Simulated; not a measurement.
**C4H10ClGa: one molecule under many settings**

How do the results and run time of C4H10ClGa respond when the settings are drawn wide?

Method: the settings change from run to run; program: unnamed code, Gaussian basis.

**1. The relaxed structure**

An earlier PBE0-D4 in a triple-zeta def2 set relaxation fixed the geometry.

SMILES `CC[CH]([GaH2])CCl`, 16 atoms, charge 0, spin multiplicity 1.

Atoms are counted from 1 here; the program's logs count them from 0.

Bond lengths: C1–C2 1.520 Å, C1–H7 1.092 Å, C1–H8 1.093 Å, C1–H9 1.099 Å, C2–C3 1.528 Å, C2–H10 1.096 Å, C2–H11 1.094 Å, C3–Ga4 1.997 Å, C3–C5 1.505 Å, C3–H12 1.099 Å, Ga4–H13 1.574 Å, Ga4–H14 1.572 Å, C5–Cl6 1.809 Å, C5–H15 1.090 Å, C5–H16 1.089 Å. Angles: C2–C1–H7 111.4°, C2–C1–H8 111.9°, C2–C1–H9 111.6°, H7–C1–H8 107.3°, H7–C1–H9 106.8°, H8–C1–H9 107.6°, C1–C2–C3 113.7°, C1–C2–H10 109.2°, C1–C2–H11 109.2°, C3–C2–H10 109.3°, C3–C2–H11 108.7°, H10–C2–H11 106.3°, C2–C3–Ga4 109.9°, C2–C3–C5 114.7°, C2–C3–H12 108.5°, Ga4–C3–C5 110.3°, Ga4–C3–H12 104.8°, C5–C3–H12 108.1° and more.

**2. HSE06/STO-3G**

This run has atoms shaken by 0.03 Å, D3(BJ) dispersion.

Contents of in.yaml:

```yaml
crystal:
  periodic: [false, false, false]
  atoms:
    - {symbol: C, position_ang: [0.346252, -1.607488, 0.624373]}
    - {symbol: C, position_ang: [1.156804, -0.393215, 0.110779]}
    - {symbol: C, position_ang: [0.205379, 0.755404, -0.224126]}
    - {symbol: Ga, position_ang: [-0.903903, 0.188223, -1.934866]}
    - {symbol: C, position_ang: [-0.751905, 1.302024, 0.821736]}
    - {symbol: Cl, position_ang: [0.227005, 1.950366, 2.200533]}
    - {symbol: H, position_ang: [0.994911, -2.479617, 0.868606]}
    - {symbol: H, position_ang: [-0.244027, -1.418227, 1.411868]}
    - {symbol: H, position_ang: [-0.274198, -2.043134, -0.246731]}
    - {symbol: H, position_ang: [1.736015, -0.063949, 0.959845]}
    - {symbol: H, position_ang: [1.795310, -0.614346, -0.654376]}
    - {symbol: H, position_ang: [0.900395, 1.602836, -0.621932]}
    - {symbol: H, position_ang: [-2.405624, 0.605983, -2.016924]}
    - {symbol: H, position_ang: [-0.106659, -0.583810, -3.020116]}
    - {symbol: H, position_ang: [-1.319727, 0.549235, 1.249218]}
    - {symbol: H, position_ang: [-1.245517, 2.148813, 0.442323]}
basis:
  gaussian: {orbitals: STO-3G}
hamiltonian: {xc: {name: HSE06}, dispersion: d3bj}
output: {forces: true}
```

On the command line:

```sh
> dft run in.yaml --threads 2 --pin off --events-out ev --progress --plain --max-ram 32768MiB --backend cpu
```

Log (excerpt; [...] marks lines left out):

```text
Functional definition: HSE06
  name "HSE06"
  cite "Heyd, Scuseria & Ernzerhof, J. Chem. Phys. 118, 8207 (2003) doi:10.1063/1.1564060"
  cite "Krukau, Vydrov, Izmaylov & Scuseria, J. Chem. Phys. 125, 224106 (2006) doi:10.1063/1.2404663"
  cite "Heyd & Scuseria, J. Chem. Phys. 120, 7274 (2004) doi:10.1063/1.1668634"
  cite "Ernzerhof & Perdew, J. Chem. Phys. 109, 3313 (1998) doi:10.1063/1.476928"
  cite "Perdew, Burke & Ernzerhof, Phys. Rev. Lett. 77, 3865 (1996) doi:10.1103/PhysRevLett.77.3865"
  parent pbe
[...]
  # The whole range is PBE's own exchange, as in plane waves. The composition of these papers is wPBEh.
[...]
706 factors; integrals over basis functions are off by at most 5.4e-5 eV
106 factors; integrals over basis functions are off by at most 2.0e-7 eV
[...]
mean field -68392.39727568 eV, -2513.3742418494 hartree, gradient 9.1e-6 eV, S^2 0.000000; 6 other end points of the search recorded, 0 dependent functions left out
[...]
reference -68392.39730443 eV, -2513.3742429057 hartree; 41, 41 occupied and 16, 16 virtual orbitals, 706 factors
Total energy: -68392.68948948 eV, -2513.3849805083 hartree
Atom 0 at     0.346252    -1.607488     0.624373 Å, force     2.806250    -3.459413    -6.287109 eV/Å
Atom 1 at     1.156804    -0.393215     0.110779 Å, force    -3.416448     0.252425     4.604548 eV/Å
Atom 2 at     0.205379     0.755404    -0.224126 Å, force     0.242886     1.261081    -5.205485 eV/Å
Atom 3 at    -0.903903     0.188223    -1.934866 Å, force    -0.262328    -0.157222    -0.212415 eV/Å
Atom 4 at    -0.751905     1.302024     0.821736 Å, force     3.793677     0.159843    -0.457005 eV/Å
Atom 5 at     0.227005     1.950366     2.200533 Å, force     0.599602     0.548150     1.260398 eV/Å
Atom 6 at     0.994911    -2.479617     0.868606 Å, force    -0.044160     0.773328     0.206055 eV/Å
Atom 7 at    -0.244027    -1.418227     1.411868 Å, force    -2.949023     1.241516     3.855631 eV/Å
Atom 8 at    -0.274198    -2.043134    -0.246731 Å, force     0.535675     1.056157     1.457231 eV/Å
Atom 9 at     1.736015    -0.063949     0.959845 Å, force     0.882041     0.325694     0.637726 eV/Å
Atom 10 at     1.795310    -0.614346    -0.654376 Å, force     2.127220    -0.937674    -3.068626 eV/Å
Atom 11 at     0.900395     1.602836    -0.621932 Å, force    -1.578889    -1.225132     0.923376 eV/Å
Atom 12 at    -2.405624     0.605983    -2.016924 Å, force     2.651725    -0.673225     0.184295 eV/Å
Atom 13 at    -0.106659    -0.583810    -3.020116 Å, force    -1.303225     1.389213     1.905096 eV/Å
Atom 14 at    -1.319727     0.549235     1.249218 Å, force    -2.372083    -1.960204     0.976271 eV/Å
Atom 15 at    -1.245517     2.148813     0.442323 Å, force    -1.712920     1.405462    -0.779988 eV/Å
Dipole moment:    -0.142595    -0.195824    -0.386030 e Å
```

Run time: 7 s. Hardware: 2 threads of AMD EPYC 7R13, shared host.

Largest force 7.705 eV/Å, dipole 2.19 D.

**3. PBEsol/STO-3G**

Options: D3(BJ) dispersion.

Contents of in.yaml:

```yaml
crystal:
  periodic: [false, false, false]
  atoms:
    - {symbol: C, position_ang: [0.356409, -1.632826, 0.563346]}
    - {symbol: C, position_ang: [1.113425, -0.377623, 0.161748]}
    - {symbol: C, position_ang: [0.207960, 0.773153, -0.274321]}
    - {symbol: Ga, position_ang: [-0.868990, 0.225371, -1.864230]}
    - {symbol: C, position_ang: [-0.690820, 1.310635, 0.806105]}
    - {symbol: Cl, position_ang: [0.221094, 1.944909, 2.233815]}
    - {symbol: H, position_ang: [1.039514, -2.437936, 0.841209]}
    - {symbol: H, position_ang: [-0.301718, -1.456594, 1.417409]}
    - {symbol: H, position_ang: [-0.262972, -2.012315, -0.260988]}
    - {symbol: H, position_ang: [1.739182, -0.049814, 0.999213]}
    - {symbol: H, position_ang: [1.797481, -0.616385, -0.658481]}
    - {symbol: H, position_ang: [0.839934, 1.596669, -0.634389]}
    - {symbol: H, position_ang: [-2.392132, 0.599988, -1.990992]}
    - {symbol: H, position_ang: [-0.143403, -0.570730, -3.009425]}
    - {symbol: H, position_ang: [-1.362436, 0.554932, 1.213098]}
    - {symbol: H, position_ang: [-1.292516, 2.148576, 0.456883]}
basis:
  gaussian: {orbitals: STO-3G}
hamiltonian: {xc: {name: PBEsol}, dispersion: d3bj}
output: {forces: true}
```

The command is unchanged.

Log (excerpt; [...] marks lines left out):

```text
Functional definition: PBEsol
  name "PBEsol"
  cite "Perdew et al., Phys. Rev. Lett. 100, 136406 (2008) doi:10.1103/PhysRevLett.100.136406"
  cite "Perdew, Burke & Ernzerhof, Phys. Rev. Lett. 77, 3865 (1996) doi:10.1103/PhysRevLett.77.3865"
  parent pbesol
[...]
707 factors; integrals over basis functions are off by at most 5.6e-5 eV
[...]
mean field -68309.67068355 eV, -2510.3340956626 hartree, gradient 1.0e-5 eV, S^2 0.000000; 7 other end points of the search recorded, 0 dependent functions left out
[...]
reference -68309.67071219 eV, -2510.3340967151 hartree; 41, 41 occupied and 16, 16 virtual orbitals, 707 factors
Total energy: -68309.84747876 eV, -2510.3405927667 hartree
Atom 0 at     0.356409    -1.632826     0.563346 Å, force    -0.289516    -0.498820     0.131584 eV/Å
Atom 1 at     1.113425    -0.377623     0.161748 Å, force     0.543553    -0.141406     0.082328 eV/Å
[...]
Atom 6 at     1.039514    -2.437936     0.841209 Å, force     0.403054    -0.331859     0.134779 eV/Å
Atom 7 at    -0.301718    -1.456594     1.417409 Å, force    -0.284919     0.150294     0.368513 eV/Å
Atom 8 at    -0.262972    -2.012315    -0.260988 Å, force    -0.271840    -0.001931    -0.431296 eV/Å
Atom 9 at     1.739182    -0.049814     0.999213 Å, force     0.227365     0.232217     0.498123 eV/Å
Atom 10 at     1.797481    -0.616385    -0.658481 Å, force     0.287910    -0.113199    -0.427084 eV/Å
Atom 11 at     0.839934     1.596669    -0.634389 Å, force     0.343877     0.348145    -0.055392 eV/Å
Atom 12 at    -2.392132     0.599988    -1.990992 Å, force     2.576367    -0.712206     0.161131 eV/Å
Atom 13 at    -0.143403    -0.570730    -3.009425 Å, force    -1.277321     1.326398     1.936919 eV/Å
Atom 14 at    -1.362436     0.554932     1.213098 Å, force    -0.490661    -0.604570     0.178926 eV/Å
Atom 15 at    -1.292516     2.148576     0.456883 Å, force    -0.447055     0.570254    -0.387369 eV/Å
Dipole moment:    -0.115344    -0.208161    -0.381609 e Å
```

Wall time 5.5 s (2 threads of AMD EPYC 7R13, shared host).

Largest force 3.409 eV/Å, dipole 2.16 D.

**4. wB97X/def2-mTZVP**

in.yaml: that of step 3 with these lines changed.

```diff
@@ -20,4 +20,3 @@
 basis:
-  gaussian: {orbitals: STO-3G}
-hamiltonian: {xc: {name: PBEsol}, dispersion: d3bj}
-output: {forces: true}
+  gaussian: {orbitals: def2-mTZVP}
+hamiltonian: {xc: {name: wB97X}}
```

Same command.

Log (excerpt; [...] marks lines left out):

```text
Functional definition: wB97X
  name "wB97X"
  cite "Chai & Head-Gordon, J. Chem. Phys. 128, 084106 (2008) doi:10.1063/1.2834918"
  cite "Becke, J. Chem. Phys. 107, 8554 (1997) doi:10.1063/1.475007"
[...]
  # The coefficients of nought are those of the uniform gas.
[...]
      + exact_x_lr(omega)
[...]
      + integral(e_c_pw_opposite_spin*poly(b97_u_opposite, 1, cos1, cos2, cos3, cos4))
1809 factors; their error is unknown
463 factors; integrals over basis functions are off by at most 5.6e-6 eV
[...]
mean field -69213.04746499 eV, -2543.5325800497 hartree, gradient 4.4e-5 eV, S^2 0.000000; 0 other end points of the search recorded, 0 dependent functions left out
reference -69213.04742342 eV, -2543.5325785220 hartree; 41, 41 occupied and 123, 123 virtual orbitals, 1809 factors
Total energy: -69213.04742342 eV, -2543.5325785220 hartree
```

Wall time 12 s (2 threads of AMD EPYC 7R13, shared host); peak memory 0.63 GiB.

**5. CAM-B3LYP/def2-TZVP**

Options: coordinates scaled by 1.12, density fitting with cc-pVTZ-jkfit, high accuracy, the search for lower states set to full.

Contents of in.yaml:

```yaml
crystal:
  periodic: [false, false, false]
  atoms:
    - {symbol: C, position_ang: [0.399178, -1.828765, 0.630948]}
    - {symbol: C, position_ang: [1.247036, -0.422937, 0.181158]}
    - {symbol: C, position_ang: [0.232915, 0.865932, -0.307239]}
    - {symbol: Ga, position_ang: [-0.973269, 0.252415, -2.087938]}
    - {symbol: C, position_ang: [-0.773718, 1.467911, 0.902837]}
    - {symbol: Cl, position_ang: [0.247625, 2.178298, 2.501873]}
    - {symbol: H, position_ang: [1.164255, -2.730489, 0.942154]}
    - {symbol: H, position_ang: [-0.337924, -1.631385, 1.587498]}
    - {symbol: H, position_ang: [-0.294528, -2.253793, -0.292307]}
    - {symbol: H, position_ang: [1.947883, -0.055792, 1.119119]}
    - {symbol: H, position_ang: [2.013179, -0.690352, -0.737499]}
    - {symbol: H, position_ang: [0.940726, 1.788269, -0.710516]}
    - {symbol: H, position_ang: [-2.679188, 0.671987, -2.229911]}
    - {symbol: H, position_ang: [-0.160612, -0.639218, -3.370556]}
    - {symbol: H, position_ang: [-1.525929, 0.621524, 1.358670]}
    - {symbol: H, position_ang: [-1.447618, 2.406406, 0.511709]}
basis:
  gaussian: {orbitals: def2-TZVP, fitting: {mean_field: cc-pVTZ-jkfit}}
hamiltonian: {xc: {name: CAM-B3LYP}}
accuracy: high
scf: {lower_state_search: full}
output: {forces: true}
```

Launched as before.

Log (excerpt; [...] marks lines left out):

```text
Functional definition: CAM-B3LYP
  name "CAM-B3LYP"
  cite "Yanai, Tew & Handy, Chem. Phys. Lett. 393, 51 (2004) doi:10.1016/j.cplett.2004.06.011"
  cite "Iikura, Tsuneda, Yanai & Hirao, J. Chem. Phys. 115, 3540 (2001) doi:10.1063/1.1383587"
  cite "Becke, Phys. Rev. A 38, 3098 (1988) doi:10.1103/PhysRevA.38.3098"
  cite "Lee, Yang & Parr, Phys. Rev. B 37, 785 (1988) doi:10.1103/PhysRevB.37.785"
  cite "Vosko, Wilk & Nusair, Can. J. Phys. 58, 1200 (1980) doi:10.1139/p80-159"
[...]
  # Exact exchange under (alpha + beta erf(omega r))/r, Becke's under what is left of 1/r.
[...]
944 factors; integrals over basis functions are off by at most 3.7e-1 eV
944 factors; integrals over basis functions are off by at most 1.3e-6 eV
[...]
mean field -69210.24739911 eV, -2543.4296795268 hartree, gradient 3.8e-8 eV, S^2 0.000000; 0 other end points of the search recorded, 0 dependent functions left out
[...]
Atom 6 at     1.164255    -2.730489     0.942154 Å, force    -1.914029     2.455099    -0.847113 eV/Å
Atom 7 at    -0.337924    -1.631385     1.587498 Å, force     1.974632    -0.414251    -2.521040 eV/Å
Atom 8 at    -0.294528    -2.253793    -0.292307 Å, force     1.823288     1.170943     2.334465 eV/Å
Atom 9 at     1.947883    -0.055792     1.119119 Å, force    -1.968746    -0.940488    -2.412660 eV/Å
Atom 10 at     2.013179    -0.690352    -0.737499 Å, force    -2.125131     0.698570     2.330616 eV/Å
Atom 11 at     0.940726     1.788269    -0.710516 Å, force    -1.790565    -2.399187     1.165096 eV/Å
Atom 12 at    -2.679188     0.671987    -2.229911 Å, force     1.887687    -0.454477     0.172554 eV/Å
Atom 13 at    -0.160612    -0.639218    -3.370556 Å, force    -0.887346     0.999638     1.439260 eV/Å
Atom 14 at    -1.525929     0.621524     1.358670 Å, force     2.191190     2.256001    -1.081688 eV/Å
Atom 15 at    -1.447618     2.406406     0.511709 Å, force     1.984280    -2.406747     1.117185 eV/Å
Dipole moment:    -0.123203    -0.242452    -0.437362 e Å
```

It took 18 s on 2 threads of AMD EPYC 7R13, shared host; peak memory 1.2 GiB.

Largest force 3.326 eV/Å, dipole 2.47 D.

**6. wB97X-V/aug-cc-pVTZ**

This run has coordinates scaled by 1.12, the search for lower states set to full.

in.yaml: that of step 5 with these lines changed.

```diff
@@ -20,5 +20,4 @@
 basis:
-  gaussian: {orbitals: def2-TZVP, fitting: {mean_field: cc-pVTZ-jkfit}}
-hamiltonian: {xc: {name: CAM-B3LYP}}
-accuracy: high
+  gaussian: {orbitals: aug-cc-pVTZ}
+hamiltonian: {xc: {name: wB97X-V}}
 scf: {lower_state_search: full}
```

On the command line:

```sh
> dft run in.yaml --threads 2 --pin off --events-out ev --progress --plain --max-ram 32768MiB --backend cuda --devices 0, --max-vram 18GiB
```

Log (excerpt; [...] marks lines left out):

```text
Functional definition: wB97X-V
  name "wB97X-V"
  cite "Mardirossian & Head-Gordon, Phys. Chem. Chem. Phys. 16, 9904 (2014) doi:10.1039/C3CP54374A"
  cite "Becke, J. Chem. Phys. 107, 8554 (1997) doi:10.1063/1.475007"
  cite "Vydrov & Van Voorhis, J. Chem. Phys. 133, 244103 (2010) doi:10.1063/1.3521275"
[...]
      + integral(e_c_pw_opposite_spin*poly(b97_u_opposite, cos0, cos1)) + vv10(b, c)
2260 factors; their error is unknown
835 factors; integrals over basis functions are off by at most 2.2e-5 eV
[...]
mean field -69202.81530430 eV, -2543.1565550799 hartree, gradient 5.3e-5 eV, S^2 0.000000; 0 other end points of the search recorded, 0 dependent functions left out
[...]
reference -69202.81530020 eV, -2543.1565549294 hartree; 41, 41 occupied and 482, 482 virtual orbitals, 2260 factors
Total energy: -69202.81530020 eV, -2543.1565549294 hartree
[...]
Atom 6 at     1.164255    -2.730489     0.942154 Å, force    -1.890935     2.431088    -0.840869 eV/Å
Atom 7 at    -0.337924    -1.631385     1.587498 Å, force     1.943056    -0.394973    -2.484671 eV/Å
Atom 8 at    -0.294528    -2.253793    -0.292307 Å, force     1.791264     1.162892     2.288946 eV/Å
Atom 9 at     1.947883    -0.055792     1.119119 Å, force    -1.940888    -0.928948    -2.375569 eV/Å
Atom 10 at     2.013179    -0.690352    -0.737499 Å, force    -2.102212     0.691593     2.287697 eV/Å
Atom 11 at     0.940726     1.788269    -0.710516 Å, force    -1.755782    -2.358960     1.160373 eV/Å
Atom 12 at    -2.679188     0.671987    -2.229911 Å, force     1.912908    -0.456166     0.185614 eV/Å
Atom 13 at    -0.160612    -0.639218    -3.370556 Å, force    -0.890119     1.009401     1.466032 eV/Å
Atom 14 at    -1.525929     0.621524     1.358670 Å, force     2.163113     2.214314    -1.057777 eV/Å
Atom 15 at    -1.447618     2.406406     0.511709 Å, force     1.960762    -2.369159     1.103998 eV/Å
Dipole moment:    -0.131703    -0.256810    -0.459545 e Å
```

It took 20 s on 1 × H100 (card shared with other runs) with 2 threads of AMD EPYC 7R13, shared host; peak host memory 1.3 GiB.

Largest force 3.271 eV/Å, dipole 2.61 D.

(Part 1 of 2 ends here.)
